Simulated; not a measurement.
# GeNH3 (triplet): one geometry, many settings at a displaced geometry (v2)

What do other methods and options give for GeNH3 (triplet) at this geometry, and how long do they take?

Computed with an electronic-structure code, Gaussian basis. Level: the settings change from run to run.

28 further runs of the same task are left out: 15 that didn't finish, 13 set aside as unsound or not needed.

### 1 The geometry

The geometry is a PBE0/def2-TZVP stationary point (not a proven minimum) with its atoms shifted at random (size 0.100 Å). No spin-orbit coupling is included. The filled d shell of Ge may be among the frozen orbitals whatever the setting's name suggests; the logs give the count.

5 atoms, charge 0, spin multiplicity 3.

Atoms are counted from 1 here; the program's logs count them from 0.

Bond lengths: Ge1–N2 1.730 Å, Ge1–H3 1.545 Å, Ge1–H4 1.595 Å, Ge1–H5 1.686 Å. Angles: N2–Ge1–H3 111.3°, N2–Ge1–H4 107.6°, N2–Ge1–H5 111.0°, H3–Ge1–H4 110.9°, H3–Ge1–H5 109.2°, H4–Ge1–H5 106.7°.

### 2 MP2 on ROHF/cc-pVDZ

The input, in.yaml:

```yaml
crystal:
  periodic: [false, false, false]
  atoms:
    - {symbol: Ge, position_ang: [-0.251656, -0.001166, -0.000304]}
    - {symbol: N, position_ang: [1.477830, 0.021613, 0.005363]}
    - {symbol: H, position_ang: [-0.832197, 1.430412, 0.006165]}
    - {symbol: H, position_ang: [-0.728487, -0.815100, 1.285864]}
    - {symbol: H, position_ang: [-0.839474, -0.831609, -1.344639]}
basis:
  gaussian: {orbitals: cc-pVDZ}
magnetization: {spin_polarized: false, initial_magnetization: 2}
correlation: {method: mp2, electrons: outside_noble_gas}
output: {forces: true}
```

Command:

```
$ dft run in.yaml --threads 1 --pin off --events-out ev --progress --plain --max-ram 2393MiB
```

What it wrote:

```text
Functional definition: HF
  name "HF"
  cite "Fock, Z. Phys. 61, 126 (1930) doi:10.1007/BF01340294"
  parent pbe
  exchange = exact_x
  correlation = 0
591 factors; integrals over basis functions are off by at most 8.9e-4 eV
mean field evaluation 1: about -57996.0010 eV, gradient 1.8e1 eV
mean field evaluation 2: about -57996.0049 eV, gradient 1.8e1 eV
mean field evaluation 4: about -57999.0626 eV, gradient 3.1e0 eV
mean field evaluation 8: about -57999.1552 eV, gradient 6.6e-2 eV
mean field evaluation 16: about -57999.1541 eV, gradient 1.7e-1 eV
mean field -57999.15529230 eV, -2131.4296437524 hartree, gradient 2.2e-6 eV, S^2 2.000000; 2 other end points of the search recorded, 0 dependent functions left out
15 core orbitals not correlated: weight in the atoms' cores, before any rotation towards them, 0.993 or more for the frozen orbitals, at most 0.006 for the correlated occupied ones
reference -57999.15529230 eV, -2131.4296437524 hartree; 7, 5 occupied and 34, 36 virtual orbitals, 591 factors
second order -5.38602463 eV of doubles, -0.11139589 eV of singles
the calculation of the forces begins
mean field evaluation 32: about -57999.1504 eV, gradient 2.9e-2 eV
Total energy: -58004.65271281 eV, -2131.6316702301 hartree
Atom 0 at    -0.251656    -0.001166    -0.000304 Å, force    -6.040292    -1.457570    -0.735732 eV/Å
Atom 1 at     1.477830     0.021613     0.005363 Å, force     5.057838     0.099343    -0.071888 eV/Å
Atom 2 at    -0.832197     1.430412     0.006165 Å, force     0.055089    -0.099696     0.008466 eV/Å
Atom 3 at    -0.728487    -0.815100     1.285864 Å, force     0.207893     0.492745    -0.646987 eV/Å
Atom 4 at    -0.839474    -0.831609    -1.344639 Å, force     0.719472     0.965177     1.446140 eV/Å
Dipole moment:    -0.261903     0.048564     0.014325 e Å
```

Wall time 1.8 s (1 thread of Arm Neoverse V2, shared host).

### 3 HF/cc-pVDZ

Changes to in.yaml since step 2:

```diff
@@ -11,3 +11,3 @@
 magnetization: {spin_polarized: false, initial_magnetization: 2}
-correlation: {method: mp2, electrons: outside_noble_gas}
-output: {forces: true}
+hamiltonian: {xc: hf}
+output: {forces: true, orbitals: {seedname: orbitals}}
```

Same command.

What it wrote (excerpt; [...] marks lines left out):

```text
Functional definition: HF
  name "HF"
  cite "Fock, Z. Phys. 61, 126 (1930) doi:10.1007/BF01340294"
  parent pbe
[...]
591 factors; integrals over basis functions are off by at most 8.9e-4 eV
[...]
mean field -57999.15529230 eV, -2131.4296437524 hartree, gradient 1.8e-5 eV, S^2 2.000000; 0 other end points of the search recorded, 0 dependent functions left out
[...]
reference -57999.15529230 eV, -2131.4296437524 hartree; 22, 20 occupied and 34, 36 virtual orbitals, 591 factors
Total energy: -57999.15529230 eV, -2131.4296437524 hartree
Atom 0 at    -0.251656    -0.001166    -0.000304 Å, force    -6.153160    -1.510887    -0.720686 eV/Å
Atom 1 at     1.477830     0.021613     0.005363 Å, force     4.976298     0.109496    -0.089998 eV/Å
Atom 2 at    -0.832197     1.430412     0.006165 Å, force     0.126240    -0.186450     0.004826 eV/Å
Atom 3 at    -0.728487    -0.815100     1.285864 Å, force     0.254882     0.554571    -0.727592 eV/Å
Atom 4 at    -0.839474    -0.831609    -1.344639 Å, force     0.795740     1.033269     1.533450 eV/Å
Dipole moment:    -0.260702     0.057054     0.017286 e Å
```

Run time: 0.9 s. Hardware: 1 thread of Arm Neoverse V2, shared host.

### 4 NEVPT4(SD)(8,5)/STO-3G

Changes to in.yaml since step 3:

```diff
@@ -9,5 +9,4 @@
 basis:
-  gaussian: {orbitals: cc-pVDZ}
+  gaussian: {orbitals: STO-3G}
 magnetization: {spin_polarized: false, initial_magnetization: 2}
-hamiltonian: {xc: hf}
-output: {forces: true, orbitals: {seedname: orbitals}}
+correlation: {method: fic_nevpt4_sd, electrons: outside_noble_gas, active_space: {window: {electrons: 8, orbitals: 5}}}
```

Same command.

What it wrote:

```text
Functional definition: HF
  name "HF"
  cite "Fock, Z. Phys. 61, 126 (1930) doi:10.1007/BF01340294"
  parent pbe
  exchange = exact_x
  correlation = 0
284 factors; integrals over basis functions are off by at most 4.1e-5 eV
mean field evaluation 1: about -57337.2081 eV, gradient 1.3e1 eV
mean field evaluation 2: about -57337.2209 eV, gradient 1.3e1 eV
mean field evaluation 4: about -57339.1094 eV, gradient 1.2e0 eV
mean field evaluation 8: about -57339.1195 eV, gradient 8.3e-3 eV
mean field -57339.11947348 eV, -2107.1737747993 hartree, gradient 7.3e-6 eV, S^2 2.000000; 0 other end points of the search recorded, 0 dependent functions left out
reference -57339.11947348 eV, -2107.1737747993 hartree; 22, 20 occupied and 4, 6 virtual orbitals, 284 factors
state -57339.11981890 eV, -2107.1737874933 hartree
state -57339.11981890 eV, -2107.1737874933 hartree; corrected -57341.10856733 eV, -2107.2468726499 hartree
WARN: 3 active orbitals are nearly empty or full. The corrections depend on them more than the energy does, and are more stable in an active space without them
Total energy: -57341.10856733 eV, -2107.2468726499 hartree
```

Run time: 0.39 s. Hardware: 1 thread of Arm Neoverse V2, shared host.

From the report: 25 determinants; active occupations 2.00, 2.00, 2.00, 1.00, 1.00. The report marks this result as in doubt.

### 5 CASSCF(6,4)/cc-pVDZ

Changes to in.yaml since step 4:

```diff
@@ -9,4 +9,5 @@
 basis:
-  gaussian: {orbitals: STO-3G}
+  gaussian: {orbitals: cc-pVDZ, point_charges: [{charge: -1.00, position_ang: [4.767, -0.291, -0.657]}]}
 magnetization: {spin_polarized: false, initial_magnetization: 2}
-correlation: {method: fic_nevpt4_sd, electrons: outside_noble_gas, active_space: {window: {electrons: 8, orbitals: 5}}}
+correlation: {active_space: {window: {electrons: 6, orbitals: 4}}}
+accuracy: high
```

Launched as before.

What it wrote:

```text
Functional definition: HF
  name "HF"
  cite "Fock, Z. Phys. 61, 126 (1930) doi:10.1007/BF01340294"
  parent pbe
  exchange = exact_x
  correlation = 0
1250 factors; integrals over basis functions are off by at most 4.5e-9 eV
mean field evaluation 1: about -57996.9210 eV, gradient 1.3e1 eV
mean field evaluation 2: about -57996.9332 eV, gradient 1.3e1 eV
mean field evaluation 4: about -57998.8452 eV, gradient 3.1e0 eV
mean field evaluation 8: about -57998.8841 eV, gradient 1.6e-3 eV
mean field -57998.88408699 eV, -2131.4196771414 hartree, gradient 1.7e-8 eV, S^2 2.000000; 0 other end points of the search recorded, 0 dependent functions left out
reference -57998.88408699 eV, -2131.4196771414 hartree; 22, 20 occupied and 34, 36 virtual orbitals, 1250 factors
state -57998.88459325 eV, -2131.4196957459 hartree
Total energy: -57998.88459325 eV, -2131.4196957459 hartree
```

Wall time 4 s (1 thread of Arm Neoverse V2, shared host).

From the report: 16 determinants; active occupations 2.00, 2.00, 1.00, 1.00.

### 6 MRCISD+Q(4,5)/STO-3G

Changes to in.yaml since step 5:

```diff
@@ -9,5 +9,5 @@
 basis:
-  gaussian: {orbitals: cc-pVDZ, point_charges: [{charge: -1.00, position_ang: [4.767, -0.291, -0.657]}]}
+  gaussian: {orbitals: STO-3G}
 magnetization: {spin_polarized: false, initial_magnetization: 2}
-correlation: {active_space: {window: {electrons: 6, orbitals: 4}}}
-accuracy: high
+correlation: {method: fic_mrcisd_q, electrons: outside_noble_gas, active_space: {window: {electrons: 4, orbitals: 5}}}
+scf: {lower_state_search: off}
```

The command is unchanged.

What it wrote (excerpt; [...] marks lines left out):

```text
Functional definition: HF
  name "HF"
  cite "Fock, Z. Phys. 61, 126 (1930) doi:10.1007/BF01340294"
  parent pbe
[...]
284 factors; integrals over basis functions are off by at most 4.1e-5 eV
[...]
mean field -57339.11947348 eV, -2107.1737747993 hartree, gradient 7.3e-6 eV, S^2 2.000000; 0 other end points of the search recorded, 0 dependent functions left out
reference -57339.11947348 eV, -2107.1737747993 hartree; 22, 20 occupied and 4, 6 virtual orbitals, 284 factors
state -57339.66044565 eV, -2107.1936551600 hartree
contracted CI cycle   1: correlation 0.00000000 eV, 0.0000000000 hartree, residual 7.52e0 eV
contracted CI cycle   2: correlation -1.51079727 eV, -0.0555207755 hartree, residual 1.58e0 eV
contracted CI cycle   3: correlation -1.57956461 eV, -0.0580479287 hartree, residual 3.27e-1 eV
contracted CI cycle   4: correlation -1.58292991 eV, -0.0581716012 hartree, residual 1.16e-1 eV
contracted CI cycle   5: correlation -1.58337657 eV, -0.0581880159 hartree, residual 4.16e-2 eV
contracted CI cycle   6: correlation -1.58343460 eV, -0.0581901484 hartree, residual 1.89e-2 eV
contracted CI cycle   7: correlation -1.58344920 eV, -0.0581906848 hartree, residual 1.04e-2 eV
contracted CI cycle   8: correlation -1.58345414 eV, -0.0581908664 hartree, residual 5.40e-3 eV
contracted CI cycle   9: correlation -1.58345507 eV, -0.0581909006 hartree, residual 2.30e-3 eV
contracted CI cycle  10: correlation -1.58345521 eV, -0.0581909057 hartree, residual 9.31e-4 eV
state -57339.66044565 eV, -2107.1936551600 hartree; corrected -57341.32161047 eV, -2107.2547018410 hartree
Total energy: -57341.32161047 eV, -2107.2547018410 hartree
Checks for a lower state left out: stability, starts, cluster_reference, orbital_swaps, neighbouring_geometries, increment
```

Run time: 0.48 s. Hardware: 1 thread of Arm Neoverse V2, shared host.

From the report: 100 determinants; active occupations 1.96, 1.00, 1.00, 0.04, 0.00.

### 7 BCCD on ROHF/def2-mTZVP

Changes to in.yaml since step 6:

```diff
@@ -9,5 +9,4 @@
 basis:
-  gaussian: {orbitals: STO-3G}
+  gaussian: {orbitals: def2-mTZVP}
 magnetization: {spin_polarized: false, initial_magnetization: 2}
-correlation: {method: fic_mrcisd_q, electrons: outside_noble_gas, active_space: {window: {electrons: 4, orbitals: 5}}}
-scf: {lower_state_search: off}
+correlation: {method: bccd, electrons: outside_noble_gas}
```

The command is unchanged.

What it wrote (excerpt; [...] marks lines left out):

```text
Functional definition: HF
  name "HF"
  cite "Fock, Z. Phys. 61, 126 (1930) doi:10.1007/BF01340294"
  parent pbe
[...]
603 factors; integrals over basis functions are off by at most 1.2e-3 eV
[...]
mean field -58000.31721087 eV, -2131.4723434725 hartree, gradient 1.0e-6 eV, S^2 2.000000; 4 other end points of the search recorded, 0 dependent functions left out
determinant -58000.31721087 eV, -2131.4723434725 hartree, with singles and doubles -58006.63071274 eV, -2131.7043603868 hartree
determinant -57998.34514102 eV, -2131.3998712422 hartree, with singles and doubles -58004.62745830 eV, -2131.6307421440 hartree
determinant -57998.30155977 eV, -2131.3982696608 hartree, with singles and doubles -58004.58305541 eV, -2131.6291103679 hartree
15 core orbitals not correlated: weight in the atoms' cores, before any rotation towards them, 0.993 or more for the frozen orbitals, at most 0.006 for the correlated occupied ones
reference -58000.31721087 eV, -2131.4723434725 hartree; 7, 5 occupied and 42, 44 virtual orbitals, 603 factors
second order -5.16546773 eV of doubles, -0.11569543 eV of singles
cycle   1  -6.30718676 eV  change   -2.7e-1 eV  update   2.0e-2
[...]
cycle  12  -6.32483791 eV  change    1.2e-6 eV  update   1.2e-5
Total energy: -58006.64204878 eV, -2131.7047769786 hartree
```

Run time: 4.2 s. Hardware: 1 thread of Arm Neoverse V2, shared host.

From the report: correlation -6.3248 eV; largest double amplitude 0.03.

### 8 CCSD/cc-pVDZ

Changes to in.yaml since step 7:

```diff
@@ -9,4 +9,5 @@
 basis:
-  gaussian: {orbitals: def2-mTZVP}
-magnetization: {spin_polarized: false, initial_magnetization: 2}
-correlation: {method: bccd, electrons: outside_noble_gas}
+  gaussian: {orbitals: cc-pVDZ}
+magnetization: {spin_polarized: true, initial_magnetization: 2}
+hamiltonian: {xc: {name: B3LYP}}
+correlation: {method: ccsd, electrons: outside_noble_gas}
```

Launched as before.

What it wrote (excerpt; [...] marks lines left out):

```text
Functional definition: B3LYP
  name "B3LYP"
  cite "Stephens, Devlin, Chabalowski & Frisch, J. Phys. Chem. 98, 11623 (1994) doi:10.1021/j100096a001"
  cite "Becke, Phys. Rev. A 38, 3098 (1988) doi:10.1103/PhysRevA.38.3098"
  cite "Lee, Yang & Parr, Phys. Rev. B 37, 785 (1988) doi:10.1103/PhysRevB.37.785"
  cite "Vosko, Wilk & Nusair, Can. J. Phys. 58, 1200 (1980) doi:10.1139/p80-159"
[...]
591 factors; integrals over basis functions are off by at most 8.9e-4 eV
[...]
mean field -58053.46333247 eV, -2133.4254274177 hartree, gradient 7.2e-6 eV, S^2 2.008698; 0 other end points of the search recorded, 0 dependent functions left out
15 core orbitals not correlated: weight in the atoms' cores, before any rotation towards them, 0.994 or more for the frozen orbitals, at most 0.005 for the correlated occupied ones
reference -57998.62314816 eV, -2131.4100878162 hartree; 7, 5 occupied and 34, 36 virtual orbitals, 591 factors
second order -5.79265062 eV of doubles, -0.36920729 eV of singles
cycle   1  -6.65281138 eV  change   -4.9e-1 eV  update   6.9e-2
[...]
cycle  10  -6.95389905 eV  change    4.2e-6 eV  update   9.7e-6
Total energy: -58005.57704721 eV, -2131.6656388926 hartree
```

Wall time 2.6 s (1 thread of Arm Neoverse V2, shared host).

From the report: ⟨S²⟩ of the determinant 2.009 (pure triplet: 2.00); correlation -6.9539 eV; T1 0.021; largest double amplitude 0.04. The orbitals are Kohn-Sham ones, so correlation energy and T1 don't compare with those on Hartree-Fock orbitals.

### 9 HF/STO-3G

Changes to in.yaml since step 8:

```diff
@@ -9,5 +9,5 @@
 basis:
-  gaussian: {orbitals: cc-pVDZ}
-magnetization: {spin_polarized: true, initial_magnetization: 2}
-hamiltonian: {xc: {name: B3LYP}}
-correlation: {method: ccsd, electrons: outside_noble_gas}
+  gaussian: {orbitals: STO-3G}
+magnetization: {spin_polarized: false, initial_magnetization: 2}
+hamiltonian: {xc: hf}
+output: {orbitals: {seedname: orbitals}}
```

Same command.

What it wrote:

```text
Functional definition: HF
  name "HF"
  cite "Fock, Z. Phys. 61, 126 (1930) doi:10.1007/BF01340294"
  parent pbe
  exchange = exact_x
  correlation = 0
284 factors; integrals over basis functions are off by at most 4.1e-5 eV
mean field evaluation 1: about -57337.2081 eV, gradient 1.3e1 eV
mean field evaluation 2: about -57337.2209 eV, gradient 1.3e1 eV
mean field evaluation 4: about -57339.1094 eV, gradient 1.2e0 eV
mean field evaluation 8: about -57339.1195 eV, gradient 8.3e-3 eV
mean field -57339.11947348 eV, -2107.1737747993 hartree, gradient 1.9e-5 eV, S^2 2.000000; 0 other end points of the search recorded, 0 dependent functions left out
reference -57339.11947348 eV, -2107.1737747993 hartree; 22, 20 occupied and 4, 6 virtual orbitals, 284 factors
Total energy: -57339.11947348 eV, -2107.1737747993 hartree
```

Wall time 0.12 s (1 thread of Arm Neoverse V2, shared host).

### 10 MP2 on ROHF/def2-SVP

Changes to in.yaml since step 9:

```diff
@@ -9,5 +9,4 @@
 basis:
-  gaussian: {orbitals: STO-3G}
+  gaussian: {orbitals: def2-SVP}
 magnetization: {spin_polarized: false, initial_magnetization: 2}
-hamiltonian: {xc: hf}
-output: {orbitals: {seedname: orbitals}}
+correlation: {method: mp2, electrons: valence}
```

Same command.

What it wrote:

```text
Functional definition: HF
  name "HF"
  cite "Fock, Z. Phys. 61, 126 (1930) doi:10.1007/BF01340294"
  parent pbe
  exchange = exact_x
  correlation = 0
609 factors; integrals over basis functions are off by at most 1.2e-3 eV
mean field evaluation 1: about -57988.2074 eV, gradient 1.9e1 eV
mean field evaluation 2: about -57988.2097 eV, gradient 1.9e1 eV
mean field evaluation 4: about -57991.3997 eV, gradient 3.3e0 eV
mean field evaluation 8: about -57991.5036 eV, gradient 8.2e-2 eV
mean field -57991.50363410 eV, -2131.1484505003 hartree, gradient 2.1e-6 eV, S^2 2.000000; 0 other end points of the search recorded, 0 dependent functions left out
mean field evaluation 16: about -57991.5641 eV, gradient 2.7e0 eV
10 core orbitals not correlated: weight in the atoms' cores, before any rotation towards them, 1.000 or more for the frozen orbitals, at most 0.000 for the correlated occupied ones
reference -57991.50363410 eV, -2131.1484505003 hartree; 12, 10 occupied and 39, 41 virtual orbitals, 609 factors
second order -9.06902292 eV of doubles, -0.11463088 eV of singles
Total energy: -58000.68728791 eV, -2131.4859435527 hartree
```

It took 0.84 s on 1 thread of Arm Neoverse V2, shared host.

### 11 All runs side by side

Where basis and cores are those of an earlier UCCSDT(Q)/cc-pVDZ run (-58005.9611 eV), and the state is the same kind, the miss against it is given. † marks a result that the program doubts.

| level | correlated | functions | energy (eV) | from UCCSDT(Q) (meV) | time |
| --- | --- | --- | --- | --- | --- |
| MP2 on ROHF/cc-pVDZ | outside noble gas | 56 | -58004.6527 | 1308.3 | 1.8 s |
| HF/cc-pVDZ |  | 56 | -57999.1553 | 6805.8 | 0.9 s |
| NEVPT4(SD)(8,5)/STO-3G † | outside noble gas | 26 | -57341.1086 |  | 0.39 s |
| CASSCF(6,4)/cc-pVDZ (beside a point charge) |  | 56 | -57998.8846 |  | 4 s |
| MRCISD+Q(4,5)/STO-3G | outside noble gas | 26 | -57341.3216 |  | 0.48 s |
| BCCD on ROHF/def2-mTZVP | outside noble gas | 64 | -58006.6420 |  | 4.2 s |
| CCSD/cc-pVDZ (on B3LYP orbitals) | outside noble gas | 56 | -58005.5770 | 384.0 | 2.6 s |
| HF/STO-3G |  | 26 | -57339.1195 |  | 0.12 s |
| MP2 on ROHF/def2-SVP | valence | 61 | -58000.6873 |  | 0.84 s |

### 12 Summary of results

| quantity | value |
| --- | --- |
| runs | 9 |
| quickest | HF/STO-3G, 0.12 s |
| slowest | BCCD on ROHF/def2-mTZVP, 4.2 s |

**Reading.** Total energies in different bases, with other cores or another treatment of relativity can't be set against each other. BCCD on ROHF/def2-mTZVP took 35 times as long as HF/STO-3G; the jobs differ in more than the method. Among the correlated runs with a miss given, it spans +384 to +1308 meV. Hartree-Fock, CASSCF and CASCI lack dynamic correlation by design. Cores frozen from Kohn-Sham orbitals shift the total energy.
